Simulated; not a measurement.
# Ge: a trial structure relaxed, part 2 of 3

The task: take a trial cell of Ge to zero force and stress.

DFT PBE, scalar-relativistic, plane waves, PAW. The steps go on from the part before.

## (3) A loose first relaxation

File input.yaml:

```yaml
crystal:
  lattice:
    - [19.11265006, 0.0, 0.0]
    - [0.0, 3.48544144, 0.0]
    - [0.0, 0.0, 3.66062941]
  atoms:
    - { symbol: Ge, position: [0.914917, 0.5, 0.88839751] }
    - { symbol: Ge, position: [0.25, 0.0, 0.6437395] }
    - { symbol: Ge, position: [0.585083, 0.5, 0.88839751] }
    - { symbol: Ge, position: [0.75, 0.0, 0.3562605] }
    - { symbol: Ge, position: [0.414917, 0.5, 0.11160249] }
    - { symbol: Ge, position: [0.085083, 0.5, 0.11160249] }
    - { symbol: Ge, position: [0.0, 0.0, 0.0] }
    - { symbol: Ge, position: [0.83180398, 0.0, 0.81668151] }
    - { symbol: Ge, position: [0.66819602, 0.0, 0.81668151] }
    - { symbol: Ge, position: [0.5, 0.0, 0.0] }
    - { symbol: Ge, position: [0.33180398, 0.0, 0.18331849] }
    - { symbol: Ge, position: [0.16819602, 0.0, 0.18331849] }
basis:
  ecutwfc: 420
kpoints:
  mp_grid: { grid: [1, 6, 6] }
hamiltonian:
  xc: pbe
scf:
  occupations: { method: gaussian, width: 0.1 }
  lower_state_search: "off"
output:
  forces: true
  stress: true
  eigenvalues: true
relax:
  adjacent_minimum: "off"
  f_tol: 0.04
  max_steps: 70
  cell: { stress_tol: 0.4 }
```

Command:

```sh
$ dft run input.yaml --threads 1 --pin off --max-ram 2560MiB --backend cpu --events-out ev --progress --plain --runs-dir out
```

The program printed:

```text
Warning: RAYON_NUM_THREADS=1 ignored (pool sized by the plan → 1); use --threads N
Engine: dft, aarch64-unknown-linux-gnu
Pseudopotentials: kind: paw
Pseudopotential: Ge, paw, valence charge 14, recommended cutoff 420 eV (normal), Ge.paw
Functional definition: PBE
  parameter kappa = 0.804
  parameter beta = 0.06672455060314922
  exchange = pbe_x(kappa = kappa, mu = beta*pi^2/3)
  correlation = pbe_c(beta = beta)
Crystal: 12 atoms, lattice volume = 243.857 Å³
Basis set: ecut = 420 eV, 4777 PW (Γ), exchange–correlation on 256×48×50 points (8 copies of the dense FFT grid, shifted against one another)
Bands: 101, of which v1, the nominal top of the filled ones, is band 84 counted from 1 (83 counted from 0)
Symmetry: 8 space group operations
Space group: Pmma (ITA 51), of the structure as read, at distance tolerance 6.2e-5 Å
k-points: 16 of 36
Non-local potential: Ge, projectors of the file, l = 0: 2, l = 1: 2, l = 2: 3, l = 3: 1
PAW form: soft (Blöchl's): semilocal exchange-correlation on the pseudo side does not see the compensation charge
PAW one-centre angular grid: Ge, 590 points (default); XC on 64 Gauss nodes
Initial density: superposition of atomic densities (neutral atoms: chi_scale 0, normalization atom), corrected by the library's trained network
Initial wavefunctions: pseudopotential atomic-orbital guess
Functional: x = pbe(κ = 0.804, μ = 0.2195149727645171), c = pbe(β = 0.06672455060314922)
SCF iter   1: F=—  HF=-51530.976497 eV  |F-HF|=—  |Δ(HF+E_count)|=         —  Δρ=2.64e-3  dr2=1.22e-2  ethr=1.77e-3  ⟨swp⟩=5.8  Hψ=5700  notcnv=0  defer=13
preconditioner: auto → Kerker (q_TF=auto, 2.564 Å⁻¹)  [metal: Δε(μ)=0.018 eV  Ē_g=22.511 eV  σ=0.100 eV  W_gap=0.10  n_scr=70 (ndim 8)  ℏωp=30.8 eV  f_vac=0.002  D(μ)=6.84/eV (n_scr^D=48)]
SCF iter   2: F=—  HF=-51530.969219 eV  |F-HF|=—  |Δ(HF+E_count)|=   7.28e-3  Δρ=1.40e-3  dr2=5.62e-3  ethr=7.24e-6  ⟨swp⟩=2.9  Hψ=3141  notcnv=0  defer=21
SCF iter   3: F=—  HF=-51530.970021 eV  |F-HF|=—  |Δ(HF+E_count)|=   8.02e-4  Δρ=7.94e-4  dr2=1.21e-3  ethr=3.35e-6  ⟨swp⟩=2.0  Hψ=2806  notcnv=0  defer=21
SCF iter   4: F=—  HF=-51530.968919 eV  |F-HF|=—  |Δ(HF+E_count)|=   1.10e-3  Δρ=2.80e-4  dr2=4.59e-4  ethr=7.19e-7  ⟨swp⟩=2.0  Hψ=2567  notcnv=0  defer=21
SCF iter   5: F=—  HF=-51530.968880 eV  |F-HF|=—  |Δ(HF+E_count)|=   3.83e-5  Δρ=1.89e-4  dr2=7.50e-5  ethr=2.73e-7  ⟨swp⟩=2.0  Hψ=2807  notcnv=0  defer=21
SCF iter   6: F=—  HF=-51530.968952 eV  |F-HF|=—  |Δ(HF+E_count)|=   7.16e-5  Δρ=5.33e-5  dr2=9.89e-6  ethr=4.46e-8  ⟨swp⟩=2.0  Hψ=2806  notcnv=0  defer=21
SCF iter   7: F=—  HF=-51530.968948 eV  |F-HF|=—  |Δ(HF+E_count)|=   3.52e-6  Δρ=2.45e-5  dr2=1.74e-6  ethr=5.89e-9  ⟨swp⟩=2.0  Hψ=2808  notcnv=0  defer=21
SCF iter   8: F=—  HF=-51530.968948 eV  |F-HF|=—  |Δ(HF+E_count)|=   3.55e-8  Δρ=5.60e-6  dr2=1.85e-7  ethr=1.03e-9  ⟨swp⟩=2.0  Hψ=2795  notcnv=0  defer=21
SCF iter   9: F=-51530.968948 eV  HF=-51530.968948 eV  |F-HF|=1.85e-8  |Δ(HF+E_count)|=   4.45e-8  Δρ=2.65e-6  dr2=3.07e-8  ethr=5.95e-11  ⟨swp⟩=8.8  Hψ=6107  notcnv=0
SCF 1 converged in 9 iterations: F = -51530.968948 eV  dr2 = 3.07e-8
relax step   1: F+E_penalty+E_count = -51530.96894834 eV  Δ(F+E_penalty+E_count) = +0.000e0 eV  max|allowed force component| = 2.188e0 eV/Å  Δτ_max = 0.0000 Å  P = +15.360 GPa  Ω = 243.857 Å³  (9 SCF iters, dr2 threshold 1.00e-7 eV, accepted)
[... from here on, the SCF cycles and remarks between the steps are left out ...]
relax step   2: F+E_penalty+E_count = -51532.97692030 eV  Δ(F+E_penalty+E_count) = -2.008e0 eV  max|allowed force component| = 1.025e0 eV/Å  Δτ_max = 0.0468 Å  P = +6.348 GPa  Ω = 263.781 Å³  energy of the carried Pulay correction = -4.079e-3 eV  (7 SCF iters, dr2 threshold 1.20e-6 eV, accepted)
relax step   3: F+E_penalty+E_count = -51533.81124307 eV  Δ(F+E_penalty+E_count) = -8.343e-1 eV  max|allowed force component| = 3.078e-1 eV/Å  Δτ_max = 0.0894 Å  P = +2.038 GPa  Ω = 272.298 Å³  energy of the carried Pulay correction = -5.726e-3 eV  (8 SCF iters, dr2 threshold 1.20e-6 eV, accepted)
relax step   4: F+E_penalty+E_count = -51534.21217063 eV  Δ(F+E_penalty+E_count) = -4.009e-1 eV  max|allowed force component| = 1.531e-1 eV/Å  Δτ_max = 0.1364 Å  P = +0.309 GPa  Ω = 270.506 Å³  energy of the carried Pulay correction = -5.384e-3 eV  (8 SCF iters, dr2 threshold 1.20e-6 eV, accepted)
relax step   5: F+E_penalty+E_count = -51534.36805924 eV  Δ(F+E_penalty+E_count) = -1.559e-1 eV  max|allowed force component| = 6.886e-2 eV/Å  Δτ_max = 0.0694 Å  P = +0.190 GPa  Ω = 265.378 Å³  energy of the carried Pulay correction = -4.392e-3 eV  (8 SCF iters, dr2 threshold 1.20e-6 eV, accepted)
relax step   6: F+E_penalty+E_count = -51534.40503734 eV  Δ(F+E_penalty+E_count) = -3.698e-2 eV  max|allowed force component| = 9.693e-2 eV/Å  Δτ_max = 0.1188 Å  P = -0.263 GPa  Ω = 268.702 Å³  energy of the carried Pulay correction = -5.037e-3 eV  (6 SCF iters, dr2 threshold 1.20e-6 eV, accepted)
relax step   7: F+E_penalty+E_count = -51534.42272073 eV  Δ(F+E_penalty+E_count) = -1.768e-2 eV  max|allowed force component| = 7.267e-2 eV/Å  Δτ_max = 0.0819 Å  P = -0.108 GPa  Ω = 268.349 Å³  energy of the carried Pulay correction = -4.969e-3 eV  (6 SCF iters, dr2 threshold 6.27e-7 eV, accepted)
relax step   8: F+E_penalty+E_count = -51534.47761122 eV  Δ(F+E_penalty+E_count) = -5.489e-2 eV  max|allowed force component| = 1.869e-1 eV/Å  Δτ_max = 0.1950 Å  P = -0.285 GPa  Ω = 267.144 Å³  energy of the carried Pulay correction = -4.736e-3 eV  (6 SCF iters, dr2 threshold 5.13e-7 eV, accepted)
relax step   9: F+E_penalty+E_count = -51534.53622132 eV  Δ(F+E_penalty+E_count) = -5.861e-2 eV  max|allowed force component| = 3.738e-1 eV/Å  Δτ_max = 0.1950 Å  P = -0.606 GPa  Ω = 265.047 Å³  energy of the carried Pulay correction = -4.327e-3 eV  (6 SCF iters, dr2 threshold 1.20e-6 eV, accepted)
relax step  10: F+E_penalty+E_count = -51534.72273329 eV  Δ(F+E_penalty+E_count) = -1.865e-1 eV  max|allowed force component| = 4.875e-1 eV/Å  Δτ_max = 0.1990 Å  P = -0.915 GPa  Ω = 261.348 Å³  energy of the carried Pulay correction = -3.598e-3 eV  (7 SCF iters, dr2 threshold 1.20e-6 eV, accepted)
relax step  11: F+E_penalty+E_count = -51534.99601636 eV  Δ(F+E_penalty+E_count) = -2.733e-1 eV  max|allowed force component| = 3.116e-1 eV/Å  Δτ_max = 0.1967 Å  P = -1.393 GPa  Ω = 256.890 Å³  energy of the carried Pulay correction = -2.705e-3 eV  (7 SCF iters, dr2 threshold 1.20e-6 eV, accepted)
relax step  12: F+E_penalty+E_count = -51535.20861708 eV  Δ(F+E_penalty+E_count) = -2.126e-1 eV  max|allowed force component| = 1.485e-1 eV/Å  Δτ_max = 0.1997 Å  P = +1.403 GPa  Ω = 242.020 Å³  energy of the carried Pulay correction = +3.929e-4 eV  (7 SCF iters, dr2 threshold 1.20e-6 eV, accepted)
relax step  13: F+E_penalty+E_count = -51535.27541276 eV  Δ(F+E_penalty+E_count) = -6.680e-2 eV  max|allowed force component| = 1.811e-1 eV/Å  Δτ_max = 0.1954 Å  P = +0.707 GPa  Ω = 242.743 Å³  energy of the carried Pulay correction = +2.378e-4 eV  (7 SCF iters, dr2 threshold 1.20e-6 eV, accepted)
relax step  14: F+E_penalty+E_count = -51535.29189916 eV  Δ(F+E_penalty+E_count) = -1.649e-2 eV  max|allowed force component| = 1.754e-1 eV/Å  Δτ_max = 0.2000 Å  P = -0.064 GPa  Ω = 243.442 Å³  energy of the carried Pulay correction = +8.846e-5 eV  (7 SCF iters, dr2 threshold 1.20e-6 eV, accepted)
relax step  15: F+E_penalty+E_count = -51535.30577569 eV  Δ(F+E_penalty+E_count) = -1.388e-2 eV  max|allowed force component| = 1.596e-1 eV/Å  Δτ_max = 0.1949 Å  P = -2.547 GPa  Ω = 253.059 Å³  energy of the carried Pulay correction = -1.924e-3 eV  (8 SCF iters, dr2 threshold 1.20e-6 eV, accepted)
relax step  16: F+E_penalty+E_count = -51535.54606277 eV  Δ(F+E_penalty+E_count) = -2.403e-1 eV  max|allowed force component| = 2.360e-1 eV/Å  Δτ_max = 0.0651 Å  P = -1.196 GPa  Ω = 244.828 Å³  energy of the carried Pulay correction = -2.065e-4 eV  (6 SCF iters, dr2 threshold 1.20e-6 eV, accepted)
relax step  17: F+E_penalty+E_count = -51535.82219672 eV  Δ(F+E_penalty+E_count) = -2.761e-1 eV  max|allowed force component| = 2.268e-1 eV/Å  Δτ_max = 0.1043 Å  P = +0.303 GPa  Ω = 237.691 Å³  energy of the carried Pulay correction = +1.330e-3 eV  (7 SCF iters, dr2 threshold 1.20e-6 eV, accepted)
relax step  18: F+E_penalty+E_count = -51535.87644002 eV  Δ(F+E_penalty+E_count) = -5.424e-2 eV  max|allowed force component| = 5.366e-2 eV/Å  Δτ_max = 0.0783 Å  P = -0.015 GPa  Ω = 238.920 Å³  energy of the carried Pulay correction = +1.063e-3 eV  (6 SCF iters, dr2 threshold 1.20e-6 eV, accepted)
relax step  19: F+E_penalty+E_count = -51535.81179424 eV  Δ(F+E_penalty+E_count) = +6.465e-2 eV  max|allowed force component| = 2.563e-1 eV/Å  Δτ_max = 0.0569 Å  P = -0.077 GPa  Ω = 239.900 Å³  energy of the carried Pulay correction = +8.499e-4 eV  (6 SCF iters, dr2 threshold 1.13e-6 eV, rejected (line search))
relax step  20: F+E_penalty+E_count = -51535.88687423 eV  Δ(F+E_penalty+E_count) = -1.043e-2 eV  max|allowed force component| = 2.879e-2 eV/Å  Δτ_max = 0.0228 Å  P = -0.182 GPa  Ω = 239.284 Å³  energy of the carried Pulay correction = +9.834e-4 eV  (8 SCF iters, accepted)
relax step  21: F+E_penalty+E_count = -51535.88732247 eV  Δ(F+E_penalty+E_count) = -4.482e-4 eV  max|allowed force component| = 3.148e-2 eV/Å  Δτ_max = 0.0315 Å  P = +0.114 GPa  Ω = 237.984 Å³  energy of the carried Pulay correction = +1.266e-3 eV  (6 SCF iters, dr2 threshold 6.47e-7 eV, accepted)
relax step  22: F+E_penalty+E_count = -51535.90276893 eV  Δ(F+E_penalty+E_count) = -1.545e-2 eV  max|allowed force component| = 3.201e-2 eV/Å  Δτ_max = 0.0000 Å  P = +0.278 GPa  Ω = 237.984 Å³  stress off target by 7.28e-1 GPa  SCF on the basis re-selected at this cell (its energy is not comparable with the rows above)  (8 SCF iters)
relax step  23: F+E_penalty+E_count = -51535.90960300 eV  Δ(F+E_penalty+E_count) = -6.834e-3 eV  max|allowed force component| = 1.829e-2 eV/Å  Δτ_max = 0.0129 Å  P = +0.116 GPa  Ω = 238.510 Å³  energy of the carried Pulay correction = -8.560e-5 eV  (5 SCF iters, dr2 threshold 1.20e-6 eV, accepted)
relax step  24: F+E_penalty+E_count = -51535.90970072 eV  Δ(F+E_penalty+E_count) = -9.772e-5 eV  max|allowed force component| = 1.829e-2 eV/Å  Δτ_max = 0.0000 Å  P = +0.116 GPa  Ω = 238.510 Å³  stress off target by 2.23e-1 GPa  SCF on the basis re-selected at this cell (its energy is not comparable with the rows above)  (5 SCF iters)
basis re-selected at this cell: Δ(F+E_penalty+E_count) = -9.772e-5 eV, ΔP = -0.000 GPa vs the last step (what re-selecting the basis moved, of the pressure what is left beyond the Pulay correction that the steps carried, after the strain that the cell walked since its last selection, with what the two solves' SCF thresholds leave and, on support functions, any second-order correction that the steps lacked; it is no measure of the basis error at this ecutwfc). The dense FFT grid was sized anew with the basis: this SCF ran on 150×24×24 points, the steps before it on 144×24×24, so part of this shift can come from that change (see relax.cell in the input reference). This SCF's stress stands 2.23e-1 GPa from its target on what of the cell is left free (relax.cell.stress_tol is 4.00e-1 GPa) and its largest allowed force component is 1.83e-2 eV/Å (relax.f_tol is 4.00e-2 eV/Å): within both
SCF converged after 5 iterations
Free energy (F): -51535.909701 eV
Harris-Foulkes:  -51535.909701 eV  (|F-HF|=3.19e-9)
Internal energy: -51535.893978 eV  (E = F + TS)
E sigma→0 (E₀):  -51535.901839 eV
Entropy (-TS):   -0.015722 eV (-1.310 meV/atom)
Fermi energy:    10.250500 eV
--- Per-component energies (eV) ---
  E_band       = -1488.113261
  E_kinetic    = 1320.212819
  E_local      = -26709.969673  (includes V_loc(G=0)·N_el)
  E_nonlocal   = 4983.537320
  E_hartree    = 11684.825392
  E_xc         = -905.322266
  E_vxc        = -771.844540  (∫ρ·V_xc dr)
  E_paw        = -24197.493432  (= ΣΔE_a)
  E_vpaw       = -3679.706779  (= ΣTr[D̂ρ^β])
  E_aug_tail   = 0.003508  (compensation charges beyond the density's cutoff)
  E_ewald      = -17711.687646
  E_smearing   = -0.015722  (= −TS)
  E_closure    = 0.000000  (closes the sum)
  Σ components = -51535.909701   (vs F -51535.909701, Δ=0.00e0)
--- Forces (eV/Å), atoms counted from 1 ---
  atom   1  Ge     0.00788763     0.00000000    -0.01829389
  atom   2  Ge     0.00000000     0.00000000    -0.00227452
  atom   3  Ge    -0.00788763     0.00000000    -0.01829389
  atom   4  Ge    -0.00000000    -0.00000000     0.00227452
  atom   5  Ge     0.00788763    -0.00000000     0.01829389
  atom   6  Ge    -0.00788763    -0.00000000     0.01829389
  atom   7  Ge     0.00000000     0.00000000     0.00000000
  atom   8  Ge    -0.01787581    -0.00000000    -0.00006157
  atom   9  Ge     0.01787581    -0.00000000    -0.00006157
  atom  10  Ge     0.00000000     0.00000000     0.00000000
  atom  11  Ge    -0.01787581     0.00000000     0.00006157
  atom  12  Ge     0.01787581     0.00000000     0.00006157
  max |Σ_I F_I| component: 3.47e-18 eV/Å
--- Stress (GPa, compression-positive) ---
        0.222518       0.000000       0.000000
        0.000000       0.159401       0.000000
        0.000000       0.000000      -0.034758
  P = ⅓ Tr σ = 0.1157 GPa (1.157 kbar)
--- Band table (eV; the first three rows and the last of 16) ---
  k-point 0: bands = ["-14.5070", "-14.5063", "-14.4972", "-14.4942", "-14.4921", "-14.4912", "-14.4789", "-14.4744", "-14.4737", "-14.4700", "-14.4699", "-14.4672", "-14.4671", "-14.4659", "-14.4628", "-14.4602", "-14.4407", "-14.4378", "-14.4371", "-14.4360", "-14.4258", "-14.4231", "-14.4219", "-14.4218", "-14.4212", "-14.4181", "-14.4172", "-14.4156", "-14.4125", "-14.4115", "-14.4110", "-14.4108", "-14.4096", "-14.4055", "-14.3903", "-14.3760", "-14.3756", "-14.3670", "-14.3639", "-14.3613", "-14.3607", "-14.3599", "-14.3549", "-14.3545", "-14.3539", "-14.3528", "-14.3523", "-14.3478", "-14.3463", "-14.3408", "-14.3036", "-14.3034", "-14.2780", "-14.2780", "-14.2735", "-14.2734", "-14.2553", "-14.2553", "-14.2364", "-14.2358", "-2.7080", "-2.5859", "-2.0975", "-1.6759", "-0.8642", "0.3194", "0.3562", "2.2055", "2.7109", "4.9552", "5.1201", "7.0377", "8.7090", "8.7906", "8.9479", "9.3864", "9.5010", "9.8714", "10.3033", "10.7180", "10.9152", "11.3789", "11.8776", "11.9717", "11.9753", "12.0058", "12.5642", "12.5860", "12.8834", "12.9930", "13.7118", "13.8445", "13.9339", "14.5655", "14.8917", "14.9318", "15.0767", "15.2015", "15.3735", "15.5727", "15.8540"]
[... 3 lines left out ...]
--- Relaxed structure (22 steps of the walk, 21 accepted, 2 SCFs on fresh bases) ---
  F+E_penalty+E_count = -51535.90970072 eV   max|allowed force component| = 1.829e-2 eV/Å   (the final SCF, on the basis selected at the relaxed cell)
  cell:  # Å, volume = 238.5096 Å³
    - [21.579632263867502, 0.0, 0.0]
    - [0.0, 3.1155212073201155, 0.0]
    - [0.0, 0.0, 3.5475704207465766]
  atoms:
    - { symbol: Ge, position: [0.9187167102249059, 0.49999999999999994, 0.5045205582649782] }
    - { symbol: Ge, position: [0.25, 1.015912190978297e-34, 0.4962628626580678] }
    - { symbol: Ge, position: [0.5812832897750944, 0.49999999999999994, 0.5045205582649782] }
    - { symbol: Ge, position: [0.75, 1.015912190978297e-34, 0.5037371373419323] }
    - { symbol: Ge, position: [0.41871671022490575, 0.49999999999999994, 0.495479441735022] }
    - { symbol: Ge, position: [0.08128328977509434, 0.49999999999999994, 0.495479441735022] }
    - { symbol: Ge, position: [-2.5527123454196576e-19, 1.2576590012960787e-34, -3.534404736423101e-18] }
    - { symbol: Ge, position: [0.8462401969775944, -2.6793604810220796e-34, 1.0041576114909778] }
    - { symbol: Ge, position: [0.6537598030224054, -3.7154182395268584e-34, 1.0041576114909778] }
    - { symbol: Ge, position: [0.5, 1.3612647771465565e-34, -3.5344047364230966e-18] }
    - { symbol: Ge, position: [0.34624019697759445, 8.087006392773413e-35, -0.004157611490977486] }
    - { symbol: Ge, position: [0.1537598030224055, -1.3903319531490513e-33, -0.004157611490977474] }
```

Run time: 15 min. Hardware: 1 thread of Arm Neoverse V1, shared host; peak memory 0.65 GiB.

Step by step:

```
step  E - E(step 1) (eV/cell)  largest force component (eV/Å)  pressure (GPa)  volume (Å³)
   1                   0.0000                          2.1880           15.36       243.86
   2                  -2.0080                          1.0250            6.35       263.78
   3                  -2.8423                          0.3078            2.04       272.30
   4                  -3.2432                          0.1531            0.31       270.51
   5                  -3.3991                          0.0689            0.19       265.38
   6                  -3.4361                          0.0969           -0.26       268.70
   7                  -3.4538                          0.0727           -0.11       268.35
   8                  -3.5087                          0.1869           -0.28       267.14
   9                  -3.5673                          0.3738           -0.61       265.05
  10                  -3.7538                          0.4875           -0.92       261.35
  11                  -4.0271                          0.3116           -1.39       256.89
  12                  -4.2397                          0.1485            1.40       242.02
  13                  -4.3065                          0.1811            0.71       242.74
  14                  -4.3230                          0.1754           -0.06       243.44
  15                  -4.3368                          0.1596           -2.55       253.06
  16                  -4.5771                          0.2360           -1.20       244.83
  17                  -4.8532                          0.2268            0.30       237.69
  18                  -4.9075                          0.0537           -0.02       238.92
  19                  -4.8428                          0.2563           -0.08       239.90
  20                  -4.9179                          0.0288           -0.18       239.28
  21                  -4.9184                          0.0315            0.11       237.98
  22                  -4.9338                          0.0320            0.28       237.98
  23                  -4.9407                          0.0183            0.12       238.51
  24                  -4.9408                          0.0183            0.12       238.51
```

Step 1 is the start. Steps 22, 24 each repeat the geometry before them on a plane-wave basis chosen anew, so the energy can jump there without any move. Step 19 was tried and not accepted.

|  | before | after | change |
| --- | --- | --- | --- |
| a (Å) | 19.113 | 21.580 | +12.9 % |
| b (Å) | 3.485 | 3.116 | -10.6 % |
| c (Å) | 3.661 | 3.548 | -3.1 % |
| volume (Å³/atom) | 20.32 | 19.88 | -2.2 % |
| shortest distance (Å) | 2.299 | 2.730 | +18.8 % |
| space group (0.01 Å) | Pmma | Pmma | same |

The run keeps the 8 symmetry operations of the start, so it could not have lowered the symmetry.

(Part 2 of 3 ends here.)
